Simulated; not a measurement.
# CH7GaSn: one molecule under many settings, part 2 of 2

Gaussian basis; the settings change from run to run.

## 6. B3LYP/def2-TZVPP

Set apart from the defaults: D3(BJ) with three-body dispersion.

Contents of in.yaml:

```yaml
crystal:
  periodic: [false, false, false]
  atoms:
    - {symbol: C, position_ang: [-1.532400, 0.942855, -0.919826]}
    - {symbol: Ga, position_ang: [0.377331, 0.694606, -0.508369]}
    - {symbol: Sn, position_ang: [1.196519, -1.235105, 1.071743]}
    - {symbol: H, position_ang: [-1.676630, 1.378865, -1.910068]}
    - {symbol: H, position_ang: [-2.093551, 0.010669, -0.845992]}
    - {symbol: H, position_ang: [-1.952710, 1.641497, -0.188024]}
    - {symbol: H, position_ang: [1.447992, 1.690074, -1.101865]}
    - {symbol: H, position_ang: [2.423518, -2.187733, 0.348950]}
    - {symbol: H, position_ang: [1.864244, -0.621925, 2.526278]}
    - {symbol: H, position_ang: [-0.054324, -2.313793, 1.527164]}
basis:
  gaussian: {orbitals: def2-TZVPP}
hamiltonian: {xc: {name: B3LYP}, dispersion: d3bjatm}
```

On the command line:

```
$ dft run in.yaml --threads 4 --pin off --events-out ev --progress --plain --max-ram 10444MiB
```

The log of the run, cut to the lines that bear on the results:

```text
Functional definition: B3LYP
  name "B3LYP"
  cite "Stephens, Devlin, Chabalowski & Frisch, J. Phys. Chem. 98, 11623 (1994) doi:10.1021/j100096a001"
  cite "Becke, Phys. Rev. A 38, 3098 (1988) doi:10.1103/PhysRevA.38.3098"
  cite "Lee, Yang & Parr, Phys. Rev. B 37, 785 (1988) doi:10.1103/PhysRevB.37.785"
  cite "Vosko, Wilk & Nusair, Can. J. Phys. 58, 1200 (1980) doi:10.1139/p80-159"
[...]
1428 factors; their error is unknown
[...]
mean field -59364.40046036 eV, -2181.6014782824 hartree, gradient 4.3e-5 eV, S^2 0.000000; 0 other end points of the search recorded, 0 dependent functions left out
reference -59364.40079600 eV, -2181.6014906171 hartree; 33, 33 occupied and 194, 194 virtual orbitals, 1428 factors
Total energy: -59364.72477765 eV, -2181.6133967230 hartree
```

Run time: 1.4 s. Hardware: 4 threads of Intel Xeon 6975P-C, shared host.

## 7. r2SCAN50/def2-SVP

Set apart from the defaults: charge -1, multiplicity 2, restricted open-shell orbitals, a point charge of 2.00 e beside it.

in.yaml, as its differences from that of step 6:

```diff
@@ -14,3 +14,6 @@
 basis:
-  gaussian: {orbitals: def2-TZVPP}
-hamiltonian: {xc: {name: B3LYP}, dispersion: d3bjatm}
+  gaussian: {orbitals: def2-SVP, point_charges: [{charge: 2.00, position_ang: [5.989, -0.894, 0.654]}]}
+total_charge: -1
+magnetization: {spin_polarized: false, initial_magnetization: 1}
+hamiltonian: {xc: {name: r2SCAN50}}
+output: {forces: true}
```

Launched as before.

The log of the run, cut to the lines that bear on the results:

```text
Functional definition: r2SCAN50
  name "r2SCAN50"
  cite "Bursch, Neugebauer, Ehlert & Grimme, J. Chem. Phys. 156, 134105 (2022) doi:10.1063/5.0086040"
  cite "Furness, Kaplan, Ning, Perdew & Sun, J. Phys. Chem. Lett. 11, 8208 (2020) doi:10.1021/acs.jpclett.0c02405"
  cite "Furness, Kaplan, Ning, Perdew & Sun, J. Phys. Chem. Lett. 11, 9248 (2020) doi:10.1021/acs.jpclett.0c03077"
  parent r2scan
[...]
1171 factors; integrals over basis functions are off by at most 1.2e-3 eV
[...]
mean field -59356.73352344 eV, -2181.3197235476 hartree, gradient 3.1e-5 eV, S^2 0.750000; 2 other end points of the search recorded, 0 dependent functions left out
[...]
reference -59356.73353319 eV, -2181.3197239057 hartree; 34, 33 occupied and 73, 74 virtual orbitals, 1171 factors
Total energy: -59356.73353319 eV, -2181.3197239057 hartree
Atom 0 at    -1.532400     0.942855    -0.919826 Å, force    -0.168331     0.145293     0.365190 eV/Å
Atom 1 at     0.377331     0.694606    -0.508369 Å, force     0.302189    -0.288654    -0.021607 eV/Å
Atom 2 at     1.196519    -1.235105     1.071743 Å, force    -1.456502     1.371572    -0.864378 eV/Å
Atom 3 at    -1.676630     1.378865    -1.910068 Å, force     0.058179    -0.107944    -0.026052 eV/Å
Atom 4 at    -2.093551     0.010669    -0.845992 Å, force    -0.011111     0.004927    -0.084010 eV/Å
Atom 5 at    -1.952710     1.641497    -0.188024 Å, force    -0.042381    -0.084240    -0.126031 eV/Å
Atom 6 at     1.447992     1.690074    -1.101865 Å, force     0.261761    -0.061413     0.112674 eV/Å
Atom 7 at     2.423518    -2.187733     0.348950 Å, force     1.237851    -0.531408     0.148902 eV/Å
Atom 8 at     1.864244    -0.621925     2.526278 Å, force     0.699487    -0.331784     0.465773 eV/Å
Atom 9 at    -0.054324    -2.313793     1.527164 Å, force     0.349674    -0.082510     0.073925 eV/Å
Dipole moment:    -0.889563    -0.163327     0.202182 e Å
```

It took 2.8 s on 4 threads of Intel Xeon 6975P-C, shared host.

Largest force 2.179 eV/Å.

## 8. B3LYP/def2-mTZVP

Options: atoms shaken by 0.15 Å, D3(BJ) dispersion.

Contents of in.yaml:

```yaml
crystal:
  periodic: [false, false, false]
  atoms:
    - {symbol: C, position_ang: [-1.556053, 0.825365, -1.060134]}
    - {symbol: Ga, position_ang: [0.191311, 0.712155, -0.514291]}
    - {symbol: Sn, position_ang: [1.063172, -1.084767, 0.935762]}
    - {symbol: H, position_ang: [-1.600799, 1.034431, -1.957902]}
    - {symbol: H, position_ang: [-2.049808, 0.227709, -0.863437]}
    - {symbol: H, position_ang: [-1.943495, 1.514032, -0.202271]}
    - {symbol: H, position_ang: [1.402426, 1.941409, -0.938517]}
    - {symbol: H, position_ang: [2.258961, -2.220329, 0.361007]}
    - {symbol: H, position_ang: [1.750072, -0.480202, 2.711248]}
    - {symbol: H, position_ang: [-0.213012, -2.231847, 1.574029]}
basis:
  gaussian: {orbitals: def2-mTZVP}
hamiltonian: {xc: {name: B3LYP}, dispersion: d3bj}
```

Launched as before.

The log of the run, cut to the lines that bear on the results:

```text
Functional definition: B3LYP
  name "B3LYP"
  cite "Stephens, Devlin, Chabalowski & Frisch, J. Phys. Chem. 98, 11623 (1994) doi:10.1021/j100096a001"
  cite "Becke, Phys. Rev. A 38, 3098 (1988) doi:10.1103/PhysRevA.38.3098"
  cite "Lee, Yang & Parr, Phys. Rev. B 37, 785 (1988) doi:10.1103/PhysRevB.37.785"
  cite "Vosko, Wilk & Nusair, Can. J. Phys. 58, 1200 (1980) doi:10.1139/p80-159"
[...]
1191 factors; integrals over basis functions are off by at most 9.7e-4 eV
[...]
mean field -59359.33130162 eV, -2181.4151901346 hartree, gradient 4.8e-5 eV, S^2 0.000000; 0 other end points of the search recorded, 0 dependent functions left out
reference -59359.33163261 eV, -2181.4152022984 hartree; 33, 33 occupied and 79, 79 virtual orbitals, 1191 factors
Total energy: -59359.67183322 eV, -2181.4277044400 hartree
```

Wall time 0.8 s (4 threads of Intel Xeon 6975P-C, shared host).

## 9. PBE-QIDH/def2-mTZVP

This run has charge +1, multiplicity 2, a grid of angular degree 11.

Contents of in.yaml:

```yaml
crystal:
  periodic: [false, false, false]
  atoms:
    - {symbol: C, position_ang: [-1.532400, 0.942855, -0.919826]}
    - {symbol: Ga, position_ang: [0.377331, 0.694606, -0.508369]}
    - {symbol: Sn, position_ang: [1.196519, -1.235105, 1.071743]}
    - {symbol: H, position_ang: [-1.676630, 1.378865, -1.910068]}
    - {symbol: H, position_ang: [-2.093551, 0.010669, -0.845992]}
    - {symbol: H, position_ang: [-1.952710, 1.641497, -0.188024]}
    - {symbol: H, position_ang: [1.447992, 1.690074, -1.101865]}
    - {symbol: H, position_ang: [2.423518, -2.187733, 0.348950]}
    - {symbol: H, position_ang: [1.864244, -0.621925, 2.526278]}
    - {symbol: H, position_ang: [-0.054324, -2.313793, 1.527164]}
basis:
  gaussian: {orbitals: def2-mTZVP, final_grid: {core_spheres: 5, valence_spheres: 4, degree: 11}}
total_charge: 1
magnetization: {spin_polarized: true, initial_magnetization: 1}
hamiltonian: {xc: {name: PBE-QIDH}}
output: {forces: true}
```

Launched as before.

The log of the run, cut to the lines that bear on the results:

```text
Functional definition: PBE-QIDH
  name "PBE-QIDH"
  cite "Brémond, Sancho-García, Pérez-Jiménez & Adamo, J. Chem. Phys. 141, 031101 (2014) doi:10.1063/1.4890314"
  cite "Perdew, Burke & Ernzerhof, Phys. Rev. Lett. 77, 3865 (1996) doi:10.1103/PhysRevLett.77.3865"
[...]
1191 factors; integrals over basis functions are off by at most 1.1e-3 eV
[...]
mean field -59320.64698090 eV, -2179.9935675693 hartree, gradient 2.7e-6 eV, S^2 0.759971; 3 other end points of the search recorded, 0 dependent functions left out
14 core orbitals not correlated: weight in the atoms' cores, before any rotation towards them, 1.000 or more for the frozen orbitals, at most 0.000 for the correlated occupied ones
reference -59320.64699484 eV, -2179.9935680816 hartree; 19, 18 occupied and 79, 80 virtual orbitals, 1191 factors
second order -14.00032104 eV of doubles, -0.00000000 eV of singles
[...]
Atom 0 at    -1.532400     0.942855    -0.919826 Å, force    -0.741124    -0.719914     0.684333 eV/Å
Atom 1 at     0.377331     0.694606    -0.508369 Å, force    -0.692347     2.188864    -1.744454 eV/Å
Atom 2 at     1.196519    -1.235105     1.071743 Å, force     0.897431    -2.358439     1.889714 eV/Å
Atom 3 at    -1.676630     1.378865    -1.910068 Å, force     0.571975    -0.126735    -0.012728 eV/Å
Atom 4 at    -2.093551     0.010669    -0.845992 Å, force    -0.013263     0.240564    -0.074627 eV/Å
Atom 5 at    -1.952710     1.641497    -0.188024 Å, force     0.238865    -0.164263    -0.005695 eV/Å
Atom 6 at     1.447992     1.690074    -1.101865 Å, force     0.337312    -0.500938     0.427068 eV/Å
Atom 7 at     2.423518    -2.187733     0.348950 Å, force    -0.176263     0.457763    -0.469403 eV/Å
Atom 8 at     1.864244    -0.621925     2.526278 Å, force    -0.186486     0.543655    -0.342411 eV/Å
Atom 9 at    -0.054324    -2.313793     1.527164 Å, force    -0.236100     0.439441    -0.351797 eV/Å
Dipole moment:    -0.268598     0.257648    -0.222839 e Å
```

It took 3.8 s on 4 threads of Intel Xeon 6975P-C, shared host.

Largest force 3.153 eV/Å, ⟨S²⟩ 0.760.

## 10. RPBE/def2-TZVPD

This run has D4 dispersion.

in.yaml, as its differences from that of step 9:

```diff
@@ -14,6 +14,4 @@
 basis:
-  gaussian: {orbitals: def2-mTZVP, final_grid: {core_spheres: 5, valence_spheres: 4, degree: 11}}
-total_charge: 1
-magnetization: {spin_polarized: true, initial_magnetization: 1}
-hamiltonian: {xc: {name: PBE-QIDH}}
+  gaussian: {orbitals: def2-TZVPD}
+hamiltonian: {xc: {name: RPBE}, dispersion: d4}
 output: {forces: true}
```

The command is unchanged.

The log of the run, cut to the lines that bear on the results:

```text
Functional definition: RPBE
  name "RPBE"
  cite "Hammer, Hansen & Nørskov, Phys. Rev. B 59, 7413 (1999) doi:10.1103/PhysRevB.59.7413"
  cite "Perdew, Burke & Ernzerhof, Phys. Rev. Lett. 77, 3865 (1996) doi:10.1103/PhysRevLett.77.3865"
[...]
1311 factors; their error is unknown
[...]
mean field -59360.25745554 eV, -2181.4492256636 hartree, gradient 3.3e-5 eV, S^2 0.000000; 0 other end points of the search recorded, 0 dependent functions left out
[...]
reference -59360.25752105 eV, -2181.4492280708 hartree; 33, 33 occupied and 177, 177 virtual orbitals, 1311 factors
Total energy: -59360.84880544 eV, -2181.4709573716 hartree
Atom 0 at    -1.532400     0.942855    -0.919826 Å, force    -0.056264    -0.016247    -0.029057 eV/Å
Atom 1 at     0.377331     0.694606    -0.508369 Å, force     0.137145    -0.017397     0.025056 eV/Å
Atom 2 at     1.196519    -1.235105     1.071743 Å, force    -0.041590     0.066939    -0.062967 eV/Å
Atom 3 at    -1.676630     1.378865    -1.910068 Å, force    -0.031554     0.111674    -0.247118 eV/Å
Atom 4 at    -2.093551     0.010669    -0.845992 Å, force    -0.138766    -0.232070     0.023307 eV/Å
Atom 5 at    -1.952710     1.641497    -0.188024 Å, force    -0.102112     0.174029     0.184106 eV/Å
Atom 6 at     1.447992     1.690074    -1.101865 Å, force     0.135297     0.127860    -0.075373 eV/Å
Atom 7 at     2.423518    -2.187733     0.348950 Å, force     0.167687    -0.132793    -0.086816 eV/Å
Atom 8 at     1.864244    -0.621925     2.526278 Å, force     0.093303     0.071541     0.197959 eV/Å
Atom 9 at    -0.054324    -2.313793     1.527164 Å, force    -0.163146    -0.153536     0.070902 eV/Å
Dipole moment:    -0.214765     0.163589    -0.152340 e Å
```

Run time: 1.4 s. Hardware: 4 threads of Intel Xeon 6975P-C, shared host.

Largest force 0.273 eV/Å, dipole 1.49 D.

## 11. All runs side by side

| level | charge | multiplicity | geometry | functions | energy (eV) | time |
| --- | --- | --- | --- | --- | --- | --- |
| BHLYP/def2-TZVPD | 0 | 1 | relaxed | 210 | -59357.533 | 1.6 s |
| r2SCANh/def2-TZVPP | 0 | 1 | shaken, point charge | 227 | -59360.959 | 13 s |
| r2SCAN50/def2-SVP | 0 | 1 | relaxed | 107 | -59350.646 | 4.7 s |
| B97M-V/STO-3G | 1 | 2 | relaxed | 57 | -215207.754 | 18 s |
| B3LYP/def2-TZVPP | 0 | 1 | relaxed | 227 | -59364.725 | 1.4 s |
| r2SCAN50/def2-SVP | -1 | 2 | relaxed, point charge | 107 | -59356.734 | 2.8 s |
| B3LYP/def2-mTZVP | 0 | 1 | shaken | 112 | -59359.672 | 0.8 s |
| PBE-QIDH/def2-mTZVP | 1 | 2 | relaxed | 112 | -59325.314 | 3.8 s |
| RPBE/def2-TZVPD | 0 | 1 | relaxed | 210 | -59360.849 | 1.4 s |

## 12. What came out

The summary covers parts 1 to 2.

| quantity | value |
| --- | --- |
| runs | 9 |
| quickest | B3LYP/def2-mTZVP, 0.8 s |
| slowest | B97M-V/STO-3G, 18 s |
| spread of total energies, same state and geometry | 14.1 eV |
| dipole, same state and geometry | 1.49 to 1.50 D |

What this shows: B97M-V/STO-3G took 22 times as long as B3LYP/def2-mTZVP. The jobs differ in tasks and options as well as level. The totals spread over 14 eV; they can't be compared across methods or bases. At the PBE0-D4/def2-TZVP geometry and in the same state, the sound runs without point charges leave forces up to 0.27 eV/Å (RPBE/def2-TZVPD).
